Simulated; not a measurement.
# HgTe: response to strain, part 2 of 2

HgTe is deformed so: equal xy, yz and zx engineering shear strains of +1 %. What stress and forces result, by LAPW, PAW and all-electron datasets made for the crystal?

DFT PBE; a database cell (COD). «Crystal datasets» are all-electron PAW datasets made for this crystal. Earlier steps stand in the parts before.

## 5. Datasets made for this crystal

input.yaml

```yaml
crystal:
  lattice:
    - [0.032235, 3.2396175, 3.2396175]
    - [3.2396175, 0.032235, 3.2396175]
    - [3.2396175, 3.2396175, 0.032235]
  atoms:
    - { symbol: Hg, position: [0.0, 0.0, 0.0] }
    - { symbol: Te, position: [0.75, 0.75, 0.75] }
kpoints:
  mp_grid: { grid: [11, 11, 11] }
scf:
  occupations: { method: fermi_dirac, width: 0.03 }
hamiltonian:
  xc: pbe
  pseudopotentials: { kind: all_electron, datasets: crystal }
output:
  forces: true
  stress: true
  eigenvalues: true
  efg: { contact_densities: true }
```

Launch:

```sh
$ dft run input.yaml --threads 1 --pin off --max-ram 3072MiB --backend cpu --events-out ev --progress --plain --runs-dir out
```

Standard output:

```text
hamiltonian.pseudopotentials.datasets: crystal makes datasets for this crystal and solves the spheres of its atoms anew in each pass: cutoff 240.0 eV, the density's 960.0 eV; for an error of 0.50 meV an atom under PBE, 1.0 meV for the cell; an energy difference from a run of another recipe may be off by several times the error for the cell, under r2SCAN by more, where some 0.1 meV an atom stays at smaller errors; Te in spheres of 1.376 Å, 6 of its electrons in bands, 10 on its site; Hg in spheres of 1.376 Å, 12 of its electrons in bands, 8 on its site; only band paths and densities of states list, in semicore columns, the levels of the semicore shells that are solved separately: 4d of Te, 5s of Hg, 5p of Hg
Te, Hg: output.efg is read without spin–orbit coupling, which moves field gradients at and beside such atoms by some per cent and up to a factor of two; PAW files take it under magnetization.noncollinear and magnetization.spin_orbit
Engine: dft
Pseudopotentials: kind: all_electron
Pseudopotential: Hg, paw, valence charge 20, recommended cutoff 240 eV (normal), Koelling and Harmon's equation, gaussian nucleus
Pseudopotential: Te, paw, valence charge 16, recommended cutoff 240 eV (normal), Koelling and Harmon's equation, gaussian nucleus
Functional definition: PBE
  parameter kappa = 0.804
  parameter beta = 0.06672455060314922
  exchange = pbe_x(kappa = kappa, mu = beta*pi^2/3)
  correlation = pbe_c(beta = beta)
Crystal: 2 atoms, lattice volume = 66.985 Å³
Basis set: ecut = 240 eV, 543 PW (Γ), exchange–correlation on 48×48×48 points (8 copies of the dense FFT grid, shifted against one another)
Bands: 13, of which v1, the nominal top of the filled ones, is band 9 counted from 1 (8 counted from 0)
Symmetry: 6 space group operations
Space group: R3m (ITA 160), of the structure as read, at distance tolerance 4.1e-5 Å
k-points: 146 of 1331 (time reversal used)
Non-local potential: Hg, projectors of the file, l = 0: 1, l = 1: 1, l = 2: 2
Non-local potential: Te, projectors of the file, l = 0: 1, l = 1: 1
PAW form: soft (Blöchl's): semilocal exchange-correlation on the pseudo side does not see the compensation charge
PAW one-centre angular grid: Hg, 590 points (default); XC on its mesh's 1813 points in the sphere
PAW one-centre angular grid: Te, 110 points (default); XC on its mesh's 1857 points in the sphere
Initial density: superposition of atomic densities (neutral atoms: chi_scale 0, normalization atom)
Initial wavefunctions: pseudopotential atomic-orbital guess
Functional: x = pbe(κ = 0.804, μ = 0.2195149727645171), c = pbe(β = 0.06672455060314922)
iter 1 solved again at ethr=4.76e-3 eV; its pass at ethr=1.00e-1 eV (dr2=8.57e-1 eV) is discarded
SCF iter   1: F=—  HF=-718714.685028 eV  |F-HF|=—  |Δ(HF+E_count)|=         —  Δρ=2.40e-2  dr2=7.07e-1  ethr=4.76e-3  ⟨swp⟩=4.2  Hψ=11774  notcnv=0
preconditioner: auto → none  [insulator: Δε(μ)=0.525 eV  Ē_g=10.155 eV  σ=0.030 eV  W_gap=0.69  n_scr=14 (ndim 8)  ℏωp=19.2 eV  f_vac=0.018  D(μ)=0.04/eV (n_scr^D=0)  ε∞_Penn≈4.6]
iter 2 solved again at ethr=3.74e-4 eV; its pass at ethr=3.93e-3 eV (dr2=6.73e-2 eV) is discarded
SCF iter   2: F=—  HF=-718714.497291 eV  |F-HF|=—  |Δ(HF+E_count)|=   1.88e-1  Δρ=1.06e-2  dr2=6.87e-2  ethr=3.74e-4  ⟨swp⟩=2.4  Hψ=9380  notcnv=0  defer=1
SCF iter   3: F=—  HF=-718714.478853 eV  |F-HF|=—  |Δ(HF+E_count)|=   1.84e-2  Δρ=4.05e-3  dr2=1.03e-2  ethr=3.74e-4  ⟨swp⟩=3.0  Hψ=5538  notcnv=0  defer=2
SCF iter   4: F=—  HF=-718714.478246 eV  |F-HF|=—  |Δ(HF+E_count)|=   6.07e-4  Δρ=4.61e-4  dr2=7.38e-5  ethr=5.74e-5  ⟨swp⟩=2.4  Hψ=4905  notcnv=0  defer=3
SCF iter   5: F=—  HF=-718714.480297 eV  |F-HF|=—  |Δ(HF+E_count)|=   2.05e-3  Δρ=1.79e-4  dr2=1.89e-5  ethr=4.10e-7  ⟨swp⟩=3.1  Hψ=5489  notcnv=0  defer=1
SCF iter   6: F=—  HF=-718714.480292 eV  |F-HF|=—  |Δ(HF+E_count)|=   5.08e-6  Δρ=5.75e-5  dr2=1.66e-6  ethr=1.05e-7  ⟨swp⟩=3.0  Hψ=3423  notcnv=0  defer=1
SCF iter   7: F=—  HF=-718714.480293 eV  |F-HF|=—  |Δ(HF+E_count)|=   4.75e-7  Δρ=1.06e-5  dr2=1.30e-7  ethr=9.25e-9  ⟨swp⟩=3.0  Hψ=3852  notcnv=0
SCF iter   8: F=-718714.480293 eV  HF=-718714.480293 eV  |F-HF|=1.68e-8  |Δ(HF+E_count)|=   5.93e-8  Δρ=3.95e-6  dr2=1.75e-8  ethr=7.20e-10  ⟨swp⟩=3.0  Hψ=3775  notcnv=0
SCF 1 converged in 8 iterations: F = -718714.480292 eV  dr2 = 1.75e-8
  Residual-converged pass: ⟨swp⟩=3.0  Hψ=4499  notcnv=0  max |occ|·‖R‖ = 5.2e-6 eV (tolerance 5.3e-6 eV)  dr2=1.79e-8  dr2_onsite=7.38e-9  max |Δocc| = 1.4e-11
SCF converged after 8 iterations
Free energy (F): -718714.480292 eV
Harris-Foulkes:  -718714.480292 eV  (|F-HF|=1.68e-8)
Internal energy: -718714.480159 eV  (E = F + TS)
E sigma→0 (E₀):  -718714.480225 eV
Entropy (-TS):   -0.000133 eV (-0.067 meV/atom)
Past the cutoff: the bands carry plane waves up to 1.75 times it, of which those up to 1.5 times it add -0.000352 eV an atom, each by itself; the spheres take 0.000627 eV an atom off the energy for waves past 1.75 times it
By the cutoff:   a pressure is off by up to 0.008 GPa (1.2 times the spheres' own share and the shells' term, over an atom's volume, and 0.004 GPa: a bound that held against runs at twice the plane waves)
Past the cutoffs: a stress includes 0.0015 GPa for waves and charges beyond them, in addition to the slope of what the spheres take
In the spheres:  the bands' charges fall short by 2.7e-6 e at most (sound up to 1e-3), those of shells solved beside the bands by 3.6e-7 e (sound up to 5e-4)
Fermi energy:    11.023930 eV
--- Per-component energies (eV) ---
  The terms above E_closure are by the made datasets' own strengths, without shells solved beside the bands.
--- Forces (eV/Å), atoms counted from 1 ---
  atom   1  Hg    -0.06336453    -0.06336453    -0.06336453
  atom   2  Te     0.06333050     0.06333050     0.06333050
  max |Σ_I F_I| component: 3.40e-5 eV/Å
--- Stress (GPa, compression-positive) ---
        4.093023      -0.426645      -0.426645
       -0.426645       4.093023      -0.426645
       -0.426645      -0.426645       4.093023
  P = ⅓ Tr σ = 4.0930 GPa (40.930 kbar)
  It holds what live shells' own plane waves past their cutoff add
--- PAW observables at the nuclei: V_zz in 10²¹ V/m², potentials from the cell's mean, atoms counted from 1 ---
  atom   1  Hg V_zz =    +2.380521   η = 0.0000   by run symmetry: allowed
            electrostatic potential = -16788.664350 V   contact ρ = 14120565.757742 e/Å³
  atom   2  Te V_zz =    +0.311041   η = 0.0000   by run symmetry: allowed
            electrostatic potential = -8647.853577 V   contact ρ = 1468572.498909 e/Å³
--- Band table (eV; the first three rows and the last of 146) ---
  k-point 0: bands = ["-1.0580", "3.5810", "3.5810", "3.6032", "4.1283", "4.1283", "10.2794", "10.9588", "11.0017", "11.0017", "15.1115"]
  k-point 1: bands = ["-1.0152", "3.5935", "3.5946", "3.6157", "4.1267", "4.1269", "9.5501", "10.8578", "10.9004", "11.4872", "15.1434"]
  k-point 2: bands = ["-0.8974", "3.6257", "3.6389", "3.6577", "4.1246", "4.1251", "8.4515", "10.6160", "10.6520", "11.8275", "15.3633"]
  k-point 145: bands = ["-0.4783", "3.7062", "3.7139", "4.1351", "4.1469", "4.4415", "5.5201", "9.5288", "9.9566", "12.2752", "15.8229"]
```

Wall time 24 s (1 thread of Arm Neoverse V1, shared host); peak memory 0.74 GiB.

In short: pressure 4.09 GPa; no gap; largest force 0.110 eV/Å; Vzz Hg1 2.38 (η = 0.00), Te2 0.31 (η = 0.00) (10²¹ V/m²).

## 6. Stress and forces compared

Stress (GPa, compression positive):

| method | xx | yy | zz | yz | xz | xy |
| --- | --- | --- | --- | --- | --- | --- |
| LAPW | 4.09 | 4.09 | 4.09 | -0.43 | -0.43 | -0.43 |
| PAW | 4.09 | 4.09 | 4.09 | -0.43 | -0.43 | -0.43 |
| crystal datasets | 4.09 | 4.09 | 4.09 | -0.43 | -0.43 | -0.43 |

Forces (eV/Å):

| atom | LAPW x | LAPW y | LAPW z | PAW x | PAW y | PAW z | crystal datasets x | crystal datasets y | crystal datasets z |
| --- | --- | --- | --- | --- | --- | --- | --- | --- | --- |
| Hg1 | -0.063 | -0.063 | -0.063 | -0.063 | -0.063 | -0.063 | -0.063 | -0.063 | -0.063 |
| Te2 | 0.063 | 0.063 | 0.063 | 0.063 | 0.063 | 0.063 | 0.063 | 0.063 | 0.063 |

| method | pressure (GPa) | largest force (eV/Å) | Vzz Hg1 (10²¹ V/m²) | Vzz Te2 (10²¹ V/m²) | SCF cycles, all passes |
| --- | --- | --- | --- | --- | --- |
| LAPW | 4.09 | 0.110 | – | – | 7 |
| PAW | 4.09 | 0.109 | 2.41 | 0.31 | 6 |
| crystal datasets | 4.09 | 0.110 | 2.38 | 0.31 | 8 |

## 7. Summary of results

What follows sums up all 2 parts.

| quantity | value |
| --- | --- |
| pressure | LAPW 4.09, PAW 4.09, crystal datasets 4.09 GPa |
| largest shear or deviatoric stress (LAPW) | 0.43 GPa |

The largest part of the stress beyond the pressure is 0.43 GPa in size; the atoms are carried along and not relaxed. No run of the undeformed cell stands beside it, so the pressure holds what the given cell had before the change. PAW: stress within 0.01 GPa of LAPW, forces within 1 meV/Å. Crystal datasets: stress within 0.01 GPa of LAPW, forces within 1 meV/Å. Spin-orbit coupling is left out, though the cell holds Hg; in elements this heavy it can shift bands and gaps by tenths of an eV.
